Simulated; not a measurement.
**Hf3CrF: a trial structure relaxed**

Where does this trial cell of Hf3CrF go when cell and atoms are let free?

Program: an electronic-structure code. Level of theory: DFT PBE, scalar-relativistic, plane waves, PAW. These are calculated values, not measurements.

## (1) The structure to begin with

Symmetry: Pm-3m, No. 221, cubic system. Conventional cell: a = 4.193 Å, b = 4.193 Å, c = 4.193 Å, α = 90.00°, β = 90.00°, γ = 90.00°. Hf (site symmetry 4/mmm) is surrounded by 2 F at 2.10 Å. Cr (site symmetry m-3m) has 12 Hf at 2.96 Å as nearest neighbours. Around F (site symmetry m-3m) lie 6 Hf at 2.10 Å.

Structure file:

```cif
data_structure
_symmetry_space_group_name_H-M 'P 1'
_symmetry_Int_Tables_number 1
_cell_length_a 4.1929
_cell_length_b 4.1929
_cell_length_c 4.1929
_cell_angle_alpha 90.000
_cell_angle_beta 90.000
_cell_angle_gamma 90.000
_cell_volume 73.71
loop_
_atom_site_label
_atom_site_type_symbol
_atom_site_fract_x
_atom_site_fract_y
_atom_site_fract_z
_atom_site_occupancy
Hf1 Hf 0.00000 0.50000 0.50000 1
Hf2 Hf 0.50000 0.50000 0.00000 1
Hf3 Hf 0.50000 0.00000 0.50000 1
Cr1 Cr 0.00000 0.00000 0.00000 1
F1 F 0.50000 0.50000 0.50000 1
```

The cell is invented: species swapped into a database cell of Mn3GaC (Pm-3m, No. 221), with Hf on the Mn sites, Cr on the Ga sites and F on the C sites. The dimensions are guesses.

## (2) A first look at the guess

File input.yaml:

```yaml
crystal:
  lattice:
    - [4.19287464, 0.0, 0.0]
    - [0.0, 4.19287464, 0.0]
    - [0.0, 0.0, 4.19287464]
  atoms:
    - { symbol: Hf, position: [0.0, 0.5, 0.5] }
    - { symbol: Hf, position: [0.5, 0.5, 0.0] }
    - { symbol: Hf, position: [0.5, 0.0, 0.5] }
    - { symbol: Cr, position: [0.0, 0.0, 0.0], spin: 3.0 }
    - { symbol: F, position: [0.5, 0.5, 0.5] }
basis:
  ecutwfc: 420
kpoints:
  mp_grid: { grid: [4, 4, 4] }
hamiltonian:
  xc: pbe
scf:
  occupations: { method: gaussian, width: 0.1 }
  lower_state_search: "off"
output:
  forces: true
  stress: true
  eigenvalues: true
  populations: true
magnetization:
  spin_polarized: true
```

The run is started by

```sh
$ dft run input.yaml --threads 1 --pin off --max-ram 2048MiB --backend cpu --events-out ev --progress --plain --runs-dir out
```

What it wrote (excerpt; [...] marks lines left out):

```text
[...]
SCF converged after 20 iterations
Magnetization: 1.9641 μB (50.4821 up, 48.5179 down)
Absolute magnetization: 3.0142 μB (∫|ρ↑−ρ↓|, with the PAW one-centre terms)
Spin contamination: 0.4076 ħ² per cell (⟨S²⟩ above its minimum at these occupations)
Per-site moments (μB) at R_I (Å): [(-0.05131025465075338, 0.8647803945000001), (-0.05131025465075308, 0.8647803945000001), (-0.051310254650752965, 0.8647803945000001), (2.3367953474598004, 1.2229841623762558), (-0.01182209669167011, 0.8647803945000001)]
Free energy (F): -51346.900610 eV
[...]
E sigma→0 (E₀):  -51346.886056 eV
Entropy (-TS):   -0.029109 eV (-5.822 meV/atom)
Fermi energy:    22.812886 eV
[...]
  atom   2  Hf     0.00000000    -0.00000000    -0.00000000
  atom   3  Hf     0.00000000    -0.00000000    -0.00000000
  atom   4  Cr    -0.00000000     0.00000000    -0.00000000
  atom   5  F      0.00000000     0.00000000    -0.00000000
[...]
--- Stress (GPa, compression-positive) ---
       33.840983       0.000000       0.000000
        0.000000      33.840983       0.000000
        0.000000      -0.000000      33.840983
  P = ⅓ Tr σ = 33.8410 GPa (338.410 kbar)
--- Band table (eV; the first three rows and the last of 20) ---
[...]
--- Löwdin populations: 5 sites ---
  site symbol       q [e]    m [muB]
     0     Hf     25.9303    -0.1829
     1     Hf     25.9303    -0.1829
     2     Hf     25.9303    -0.1829
     3     Cr     13.7647     2.5208
     4      F      7.1002    -0.0098
  spilling = 0.003476 (of n_electrons = 99.000000)
```

Wall time 12 s (1 thread of Arm Neoverse V2, shared host); peak memory 0.39 GiB.

Site by site:

```
atom  moment in the atom's sphere (μB)  Löwdin electrons
 Hf1                             -0.05             25.93
 Hf2                             -0.05             25.93
 Hf3                             -0.05             25.93
 Cr4                              2.34             13.76
  F5                             -0.01              7.10
```

The Löwdin counts miss 0.34 of the 99 electrons, which the atomic orbitals do not span, so they are no charges.

The probe gives pressure 33.8 GPa, largest force 0.00 eV/Å, gap on this mesh none (metal). A guess like this is first relaxed loosely on the coarse mesh.

## (3) Rough relaxation on the coarse mesh

input.yaml, as its differences from that of step 2:

```diff
@@ -27 +27,6 @@
   spin_polarized: true
+relax:
+  adjacent_minimum: "off"
+  f_tol: 0.04
+  max_steps: 70
+  cell: { stress_tol: 0.4 }
```

The run is started by

```sh
$ dft run input.yaml --threads 1 --pin off --max-ram 2048MiB --backend cpu --events-out ev --progress --plain --runs-dir out
```

What it wrote:

```text
Warning: RAYON_NUM_THREADS=1 ignored (pool sized by the plan → 1); use --threads N
Engine: dft, aarch64-unknown-linux-gnu
Pseudopotentials: kind: paw
Pseudopotential: Hf, paw, valence charge 26, recommended cutoff 420 eV (normal), Hf.paw
Pseudopotential: Cr, paw, valence charge 14, recommended cutoff 420 eV (normal), Cr.paw
Pseudopotential: F, paw, valence charge 7, recommended cutoff 420 eV (normal), F.paw
Functional definition: PBE
  parameter kappa = 0.804
  parameter beta = 0.06672455060314922
  exchange = pbe_x(kappa = kappa, mu = beta*pi^2/3)
  correlation = pbe_c(beta = beta)
Crystal: 5 atoms, lattice volume = 73.712 Å³
Basis set: ecut = 420 eV, 1419 PW (Γ), exchange–correlation on 60×60×60 points (8 copies of the dense FFT grid, shifted against one another)
Bands: 62, of which v1, the nominal top of the filled ones, is band 50 counted from 1 (49 counted from 0)
Symmetry: 48 space group operations
Space group: Pm-3m (ITA 221), of the structure as read, at distance tolerance 4.2e-5 Å
Magnetic group: BNS 221.92 (UNI 1594), of the structure as read, at distance tolerance 4.2e-5 Å
k-points: 10 of 64
Non-local potential: Hf, projectors of the file, l = 0: 3, l = 1: 2, l = 2: 2, l = 3: 3
Non-local potential: Cr, projectors of the file, l = 0: 3, l = 1: 2, l = 2: 3, l = 3: 1
Non-local potential: F, projectors of the file, l = 0: 2, l = 1: 2, l = 2: 1
PAW form: soft (Blöchl's): semilocal exchange-correlation on the pseudo side does not see the compensation charge
PAW one-centre angular grid: Hf, 590 points (default); XC on 64 Gauss nodes
PAW one-centre angular grid: Cr, 590 points (default); XC on 64 Gauss nodes
PAW one-centre angular grid: F, 110 points (default); XC on 64 Gauss nodes
Initial density: superposition of atomic densities (chi_scale 0.1, normalization cell, long waves kept (reshape's long-wave potential 0.03 eV rms))
Starting moments: Σ|m| = 3 μB on 1 of 5 sites
Initial wavefunctions: pseudopotential atomic-orbital guess
Functional: x = pbe(κ = 0.804, μ = 0.2195149727645171), c = pbe(β = 0.06672455060314922)
SCF iter   1: F=—  HF=-51372.362134 eV  |F-HF|=—  |Δ(HF+E_count)|=         —  Δρ=2.55e-1 (↑2.55e-1 ↓1.83e-1)  dr2=1.44e2  dr2_m=3.31e0  M=0.628 μB ∫|m|=1.290 μB  β_m=0.30  ethr=3.10e-3  ⟨swp⟩=5.0  Hψ=3837  notcnv=0  defer=5
preconditioner: auto → Kerker (q_TF=auto, 2.866 Å⁻¹)  [metal: Δε(μ)=0.030 eV  Ē_g=19.771 eV  σ=0.100 eV  W_gap=0.17  n_scr=26 (ndim 8)  ℏωp=41.3 eV  f_vac=0.000  D(μ)=2.03/eV (n_scr^D=18)]
spin=Collinear: Kerker preconditioning applied to the charge; magnetization (m = ρ↑ − ρ↓) channel mixes plain (no charge-response kernel on spin).
SCF iter   2: F=—  HF=-51353.063465 eV  |F-HF|=—  |Δ(HF+E_count)|=    1.93e1  Δρ=8.85e-2 (↑6.94e-2 ↓8.85e-2)  dr2=3.56e1  dr2_m=1.84e-1  M=1.657 μB ∫|m|=2.667 μB  β_m=0.30  ethr=3.10e-3  ⟨swp⟩=3.9  Hψ=3047  notcnv=0  defer=110
SCF iter   3: F=—  HF=-51350.285998 eV  |F-HF|=—  |Δ(HF+E_count)|=    2.78e0  Δρ=7.47e-2 (↑7.47e-2 ↓3.86e-2)  dr2=1.26e1  dr2_m=4.64e-1  M=1.723 μB ∫|m|=2.535 μB  β_m=0.30  ethr=3.10e-3  ⟨swp⟩=3.2  Hψ=2597  notcnv=0  defer=113
SCF iter   4: F=—  HF=-51348.547254 eV  |F-HF|=—  |Δ(HF+E_count)|=    1.74e0  Δρ=3.30e-2 (↑2.81e-2 ↓3.30e-2)  dr2=5.70e0  dr2_m=4.89e-2  M=1.947 μB ∫|m|=3.008 μB  β_m=0.30  ethr=3.10e-3  ⟨swp⟩=2.2  Hψ=1869  notcnv=0  defer=101
SCF iter   5: F=—  HF=-51347.322303 eV  |F-HF|=—  |Δ(HF+E_count)|=    1.22e0  Δρ=2.90e-2 (↑2.90e-2 ↓2.34e-2)  dr2=2.70e0  dr2_m=2.78e-2  M=2.081 μB ∫|m|=2.963 μB  β_m=0.30  ethr=3.10e-3  ⟨swp⟩=3.8  Hψ=2707  notcnv=0  defer=109
SCF iter   6: F=—  HF=-51346.867266 eV  |F-HF|=—  |Δ(HF+E_count)|=   4.55e-1  Δρ=7.91e-3 (↑7.85e-3 ↓7.91e-3)  dr2=8.56e-2  dr2_m=2.74e-3  M=2.166 μB ∫|m|=3.042 μB  β_m=0.30  ethr=2.73e-3  ⟨swp⟩=2.9  Hψ=2013  notcnv=0  defer=108
SCF iter   7: F=—  HF=-51346.912871 eV  |F-HF|=—  |Δ(HF+E_count)|=   4.56e-2  Δρ=6.06e-3 (↑6.06e-3 ↓6.01e-3)  dr2=6.08e-2  dr2_m=2.05e-3  M=2.144 μB ∫|m|=3.041 μB  β_m=0.30  ethr=8.65e-5  ⟨swp⟩=2.6  Hψ=2394  notcnv=0  defer=93
SCF iter   8: F=—  HF=-51346.899681 eV  |F-HF|=—  |Δ(HF+E_count)|=   1.32e-2  Δρ=2.11e-3 (↑2.11e-3 ↓1.86e-3)  dr2=7.85e-3  dr2_m=1.24e-3  M=2.128 μB ∫|m|=3.049 μB  β_m=0.30  ethr=6.14e-5  ⟨swp⟩=2.0  Hψ=2081  notcnv=0  defer=93
Mixer restart at iter 8: flushing history
spin-set hold released at iteration 8 (the charge has settled, or the pull on large starting moments outlasts its swing): the magnetisation degrees of freedom join the quasi-Newton model from the next iteration; the mixer history was flushed
SCF iter   9: F=—  HF=-51346.899840 eV  |F-HF|=—  |Δ(HF+E_count)|=   1.59e-4  Δρ=1.43e-3 (↑1.09e-3 ↓1.43e-3)  dr2=2.03e-3  dr2_m=6.94e-4  M=2.115 μB ∫|m|=3.058 μB  β_m=0.52  ethr=7.93e-6  ⟨swp⟩=1.9  Hψ=1436  notcnv=0  defer=93
SCF iter  10: F=—  HF=-51346.901498 eV  |F-HF|=—  |Δ(HF+E_count)|=   1.66e-3  Δρ=3.19e-3 (↑3.19e-3 ↓1.05e-3)  dr2=1.57e-2  dr2_m=1.25e-3  M=2.069 μB ∫|m|=3.055 μB  β_m=0.16  ethr=2.05e-6  ⟨swp⟩=2.0  Hψ=2180  notcnv=0  defer=93  recentre
SCF iter  11: F=—  HF=-51346.900394 eV  |F-HF|=—  |Δ(HF+E_count)|=   1.10e-3  Δρ=1.09e-3 (↑6.71e-4 ↓1.09e-3)  dr2=9.44e-4  dr2_m=3.70e-4  M=2.094 μB ∫|m|=3.063 μB  β_m=0.36  ethr=2.05e-6  ⟨swp⟩=2.0  Hψ=2104  notcnv=0  defer=93
SCF iter  12: F=—  HF=-51346.900989 eV  |F-HF|=—  |Δ(HF+E_count)|=   5.95e-4  Δρ=4.55e-4 (↑3.16e-4 ↓4.55e-4)  dr2=1.55e-4  dr2_m=8.37e-5  M=2.038 μB ∫|m|=3.068 μB  β_m=0.67  ethr=9.53e-7  ⟨swp⟩=2.0  Hψ=2082  notcnv=0  defer=93
SCF iter  13: F=—  HF=-51346.901030 eV  |F-HF|=—  |Δ(HF+E_count)|=   4.06e-5  Δρ=3.16e-4 (↑2.21e-4 ↓3.16e-4)  dr2=4.16e-5  dr2_m=4.33e-5  M=2.021 μB ∫|m|=3.063 μB  β_m=0.83  ethr=1.56e-7  ⟨swp⟩=2.0  Hψ=1934  notcnv=0  defer=93
SCF iter  14: F=—  HF=-51346.900587 eV  |F-HF|=—  |Δ(HF+E_count)|=   4.43e-4  Δρ=6.46e-4 (↑6.46e-4 ↓9.72e-5)  dr2=4.79e-4  dr2_m=5.87e-5  M=2.000 μB ∫|m|=3.049 μB  β_m=0.83  ethr=4.20e-8  ⟨swp⟩=2.0  Hψ=2206  notcnv=0  defer=93
SCF iter  15: F=—  HF=-51346.900598 eV  |F-HF|=—  |Δ(HF+E_count)|=   1.08e-5  Δρ=2.95e-4 (↑2.95e-4 ↓9.30e-5)  dr2=8.38e-5  dr2_m=1.79e-5  M=1.989 μB ∫|m|=3.040 μB  β_m=0.76  ethr=4.20e-8  ⟨swp⟩=2.2  Hψ=2187  notcnv=0  defer=93
SCF iter  16: F=—  HF=-51346.900602 eV  |F-HF|=—  |Δ(HF+E_count)|=   4.18e-6  Δρ=1.17e-4 (↑4.12e-5 ↓1.17e-4)  dr2=1.37e-5  dr2_m=2.87e-6  M=1.979 μB ∫|m|=3.028 μB  β_m=0.88  ethr=4.20e-8  ⟨swp⟩=2.4  Hψ=2123  notcnv=0  defer=93
SCF iter  17: F=—  HF=-51346.900610 eV  |F-HF|=—  |Δ(HF+E_count)|=   8.22e-6  Δρ=3.06e-5 (↑3.06e-5 ↓1.76e-5)  dr2=2.82e-6  dr2_m=1.62e-7  M=1.965 μB ∫|m|=3.012 μB  β_m=0.94  ethr=1.38e-8  ⟨swp⟩=2.2  Hψ=2152  notcnv=0  defer=93
SCF iter  18: F=—  HF=-51346.900610 eV  |F-HF|=—  |Δ(HF+E_count)|=   6.63e-8  Δρ=3.63e-5 (↑3.63e-5 ↓1.72e-5)  dr2=3.35e-6  dr2_m=7.70e-8  M=1.964 μB ∫|m|=3.009 μB  β_m=0.94  ethr=2.85e-9  ⟨swp⟩=2.4  Hψ=1908  notcnv=0  defer=93
SCF iter  19: F=—  HF=-51346.900610 eV  |F-HF|=—  |Δ(HF+E_count)|=   2.19e-7  Δρ=1.45e-5 (↑1.45e-5 ↓6.36e-6)  dr2=3.81e-7  dr2_m=1.36e-8  M=1.964 μB ∫|m|=3.009 μB  β_m=0.97  ethr=2.85e-9  ⟨swp⟩=1.9  Hψ=1232  notcnv=0  defer=93
SCF iter  20: F=-51346.900610 eV  HF=-51346.900610 eV  |F-HF|=3.24e-8  |Δ(HF+E_count)|=   2.13e-8  Δρ=4.74e-6 (↑4.74e-6 ↓1.86e-6)  dr2=3.52e-8  dr2_m=1.80e-9  M=1.964 μB ∫|m|=3.009 μB  ethr=1.01e-10  ⟨swp⟩=10.1  Hψ=5677  notcnv=0
SCF 1 converged in 20 iterations: F = -51346.900610 eV  dr2 = 3.52e-8
relax step   1: F+E_penalty+E_count = -51346.90060999 eV  Δ(F+E_penalty+E_count) = +0.000e0 eV  max|allowed force component| = 5.974e-29 eV/Å  Δτ_max = 0.0000 Å  P = +33.841 GPa  Ω = 73.712 Å³  (20 SCF iters, dr2 threshold 1.00e-7 eV, accepted)
[... from here on, the SCF cycles and remarks between the steps are left out ...]
relax step   2: F+E_penalty+E_count = -51348.24476938 eV  Δ(F+E_penalty+E_count) = -1.344e0 eV  max|allowed force component| = 2.382e-29 eV/Å  Δτ_max = 0.0000 Å  P = +6.993 GPa  Ω = 85.026 Å³  energy of the carried Pulay correction = -1.434e-2 eV  (12 SCF iters, dr2 threshold 5.00e-7 eV, accepted)
relax step   3: F+E_penalty+E_count = -51348.33031806 eV  Δ(F+E_penalty+E_count) = -8.555e-2 eV  max|allowed force component| = 8.751e-29 eV/Å  Δτ_max = 0.0000 Å  P = +1.285 GPa  Ω = 88.562 Å³  energy of the carried Pulay correction = -1.841e-2 eV  (9 SCF iters, dr2 threshold 5.00e-7 eV, accepted)
relax step   4: F+E_penalty+E_count = -51348.33277831 eV  Δ(F+E_penalty+E_count) = -2.460e-3 eV  max|allowed force component| = 2.335e-29 eV/Å  Δτ_max = 0.0000 Å  P = -0.074 GPa  Ω = 89.497 Å³  energy of the carried Pulay correction = -1.946e-2 eV  (9 SCF iters, dr2 threshold 5.00e-7 eV, accepted)
relax step   5: F+E_penalty+E_count = -51348.39940889 eV  Δ(F+E_penalty+E_count) = -6.663e-2 eV  max|allowed force component| = 1.820e-29 eV/Å  Δτ_max = 0.0000 Å  P = +1.137 GPa  Ω = 89.497 Å³  stress off target by 1.14e0 GPa  SCF on the basis re-selected at this cell (its energy is not comparable with the rows above)  (9 SCF iters)
relax step   6: F+E_penalty+E_count = -51348.40163172 eV  Δ(F+E_penalty+E_count) = -2.223e-3 eV  max|allowed force component| = 5.859e-29 eV/Å  Δτ_max = 0.0000 Å  P = +0.135 GPa  Ω = 90.290 Å³  energy of the carried Pulay correction = -9.056e-4 eV  (8 SCF iters, dr2 threshold 5.00e-7 eV, accepted)
relax step   7: F+E_penalty+E_count = -51348.40258284 eV  Δ(F+E_penalty+E_count) = -9.511e-4 eV  max|allowed force component| = 8.783e-30 eV/Å  Δτ_max = 0.0000 Å  P = +0.136 GPa  Ω = 90.290 Å³  stress off target by 1.36e-1 GPa  SCF on the basis re-selected at this cell (its energy is not comparable with the rows above)  (6 SCF iters)
basis re-selected at this cell: Δ(F+E_penalty+E_count) = -9.511e-4 eV, ΔP = +0.001 GPa vs the last step (what re-selecting the basis moved, of the pressure what is left beyond the Pulay correction that the steps carried, after the strain that the cell walked since its last selection, with what the two solves' SCF thresholds leave and, on support functions, any second-order correction that the steps lacked; it is no measure of the basis error at this ecutwfc). This SCF's stress stands 1.36e-1 GPa from its target on what of the cell is left free (relax.cell.stress_tol is 4.00e-1 GPa) and its largest allowed force component is 8.78e-30 eV/Å (relax.f_tol is 4.00e-2 eV/Å): within both
SCF converged after 6 iterations
Magnetization: 2.7403 μB (50.8701 up, 48.1299 down)
Absolute magnetization: 4.0439 μB (∫|ρ↑−ρ↓|, with the PAW one-centre terms)
Spin contamination: 0.5999 ħ² per cell (⟨S²⟩ above its minimum at these occupations)
Per-site moments (μB) at R_I (Å): [(-0.07094885203573863, 0.9252817760449822), (-0.07094885203573906, 0.9252817760449822), (-0.07094885203573915, 0.9252817760449822), (3.1966441756683968, 1.3085460366994788), (-0.013435538421884574, 0.9252817760449822)]
Free energy (F): -51348.402583 eV
Harris-Foulkes:  -51348.402583 eV  (|F-HF|=3.64e-10)
Internal energy: -51348.383000 eV  (E = F + TS)
E sigma→0 (E₀):  -51348.392791 eV
Entropy (-TS):   -0.019583 eV (-3.917 meV/atom)
Fermi energy:    18.304619 eV
--- Per-component energies (eV) ---
  E_band       = -202.750333
  E_kinetic    = 1818.359540
  E_local      = -18045.961304  (includes V_loc(G=0)·N_el)
  E_nonlocal   = -3578.687659
  E_hartree    = 8357.149204
  E_xc         = -1116.333310
  E_vxc        = -1074.794844  (∫ρ·V_xc dr)
  E_paw        = -22178.775747  (= ΣΔE_a)
  E_vpaw       = 3964.031496  (= ΣTr[D̂ρ^β])
  E_aug_tail   = 0.002435  (compensation charges beyond the density's cutoff)
  E_ewald      = -16604.136159
  E_smearing   = -0.019583  (= −TS)
  E_closure    = 0.000000  (closes the sum)
  Σ components = -51348.402583   (vs F -51348.402583, Δ=0.00e0)
--- Forces (eV/Å), atoms counted from 1 ---
  atom   1  Hf     0.00000000     0.00000000    -0.00000000
  atom   2  Hf     0.00000000     0.00000000    -0.00000000
  atom   3  Hf    -0.00000000     0.00000000     0.00000000
  atom   4  Cr    -0.00000000     0.00000000     0.00000000
  atom   5  F      0.00000000     0.00000000     0.00000000
  max |Σ_I F_I| component: 1.76e-29 eV/Å
--- Stress (GPa, compression-positive) ---
        0.136291       0.000000       0.000000
        0.000000       0.136291       0.000000
        0.000000       0.000000       0.136291
  P = ⅓ Tr σ = 0.1363 GPa (1.363 kbar)
--- Band table (eV; the first three rows and the last of 20) ---
  k-point 0 ↑: bands = ["-54.3470", "-44.1934", "-44.1294", "-44.1294", "-25.6781", "-25.6781", "-25.6781", "-13.3320", "-13.3320", "-13.3320", "-12.6174", "-12.6174", "-12.6174", "-12.5814", "-12.5814", "-12.5814", "-11.4056", "5.6423", "5.6423", "5.6423", "5.8295", "5.8295", "5.8295", "5.8402", "5.8402", "5.8402", "5.8637", "5.8921", "5.8921", "5.8921", "5.9158", "5.9158", "5.9158", "5.9211", "5.9211", "5.9411", "5.9411", "5.9411", "7.8641", "7.8641", "7.8641", "11.7245", "15.1703", "15.1703", "15.5328", "15.5328", "15.5328", "17.7509", "17.7509", "17.7509", "18.8534", "18.9404", "18.9404", "20.4586", "20.4586", "20.4586", "21.6319", "21.6319", "21.6319", "21.8530", "21.8530", "24.1989"]
[... 3 lines left out ...]
--- Relaxed structure (5 steps of the walk, 5 accepted, 2 SCFs on fresh bases) ---
  F+E_penalty+E_count = -51348.40258284 eV   max|allowed force component| = 8.783e-30 eV/Å   (the final SCF, on the basis selected at the relaxed cell)
  cell:  # Å, volume = 90.2901 Å³
    - [4.486214671733247, 2.5438324682114738e-33, -1.2839532962581571e-33]
    - [2.5438324682114738e-33, 4.486214671733247, -6.419766481290786e-34]
    - [-1.5407439555097887e-33, -6.419766481290786e-34, 4.486214671733247]
  atoms:
    - { symbol: Hf, position: [8.708207374877493e-36, 0.5, 0.5] }
    - { symbol: Hf, position: [0.5, 0.5, -2.033509964041683e-37] }
    - { symbol: Hf, position: [0.5, -1.1244113917172828e-36, 0.5] }
    - { symbol: Cr, position: [-2.7751430095279025e-36, 3.9892680763505535e-36, 5.143584026364472e-37] }
    - { symbol: F, position: [0.5, 0.5, 0.5] }
--- Löwdin populations: 5 sites ---
  site symbol       q [e]    m [muB]
     0     Hf     25.8538    -0.2276
     1     Hf     25.8538    -0.2276
     2     Hf     25.8538    -0.2276
     3     Cr     13.7186     3.3996
     4      F      7.2172    -0.0099
  spilling = 0.005080 (of n_electrons = 99.000000)
```

Run time: 53 s. Hardware: 1 thread of Arm Neoverse V2, shared host; peak memory 0.44 GiB.

Relaxation path:

```
step  energy from step 1 (eV/cell)  largest force component (eV/Å)  pressure (GPa)  volume (Å³)
   1                        0.0000                          0.0000           33.84        73.71
   2                       -1.3442                          0.0000            6.99        85.03
   3                       -1.4297                          0.0000            1.29        88.56
   4                       -1.4322                          0.0000           -0.07        89.50
   5                       -1.4988                          0.0000            1.14        89.50
   6                       -1.5010                          0.0000            0.14        90.29
   7                       -1.5020                          0.0000            0.14        90.29
```

Step 1 is the start. Steps 5, 7 each repeat the geometry before them on a plane-wave basis chosen anew, so the energy can jump there without any move.

|  | before | after | change |
| --- | --- | --- | --- |
| a (Å) | 4.193 | 4.486 | +7.0 % |
| b (Å) | 4.193 | 4.486 | +7.0 % |
| c (Å) | 4.193 | 4.486 | +7.0 % |
| volume (Å³/atom) | 14.74 | 18.06 | +22.5 % |
| shortest distance (Å) | 2.096 | 2.243 | +7.0 % |
| space group (0.01 Å) | Pm-3m | Pm-3m | same |

The run keeps the 48 symmetry operations of the start, so it could not have lowered the symmetry.

By site:

```
atom  moment in the atom's sphere (μB)  Löwdin electrons
 Hf1                             -0.07             25.85
 Hf2                             -0.07             25.85
 Hf3                             -0.07             25.85
 Cr4                              3.20             13.72
  F5                             -0.01              7.22
```

The Löwdin counts miss 0.50 of the 99 electrons, which the atomic orbitals do not span, so they are no charges.

(Continued in part 2 of 3.)
